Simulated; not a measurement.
# CoIr: the effect of functional

CoIr:

```
Ir Co
1.0
     1.30632    0.75420    4.10849
    -1.30632    0.75420    4.10849
     0.00000   -1.50840    4.10849
Ir Co
1 1
Direct
  0.50000 0.50000 0.50000
  0.00000 0.00000 0.00000
```

The cell comes from a database or a generator and needn't be the stable form of this composition.

The cell isn't the ideal one: volume scaled by 0.96.

Alike in all runs:

```yaml
Program: an electronic-structure code
Task: single point
Potentials_or_basis: built-in PAW
k_mesh: 12 × 12 × 12
Occupations: fermi-dirac, width 0.05 eV
Spin: collinear spin, ferromagnetic start
Starting_moments: "[0.6, 2.0] μB"
```

```tsv
functional	cutoff	pressure (GPa)	moment (μB)
LDA	420 eV (not typed: the program's choice for these potentials)	-0.9	1.22
PBEsol	420 eV (not typed: the program's choice for these potentials)	?	?
r2SCAN	500 eV (not typed: the program's choice for these potentials)	17.0	2.16
```

What does the run with functional PBEsol give?

Pressure 7.0 GPa; moment 1.36 μB.

Caveats: the PAW data sets come from PBE, with cores solved anew for the run's functional, which leaves a small shift of forces and pressure; the magnetic or orbital state may not be the lowest (some runs).

Runs at the PBE level aren't shown here.

Wall times with 2 atoms in the input: PBEsol single point, 17 s; LDA single point, 18 s; r2SCAN single point, 51 s. They ran on one thread of Intel Xeon at 2.3 GHz. The times give a sense of scale, and aren't a controlled comparison. The hosts were shared, so the times are rough. The program was a development build.
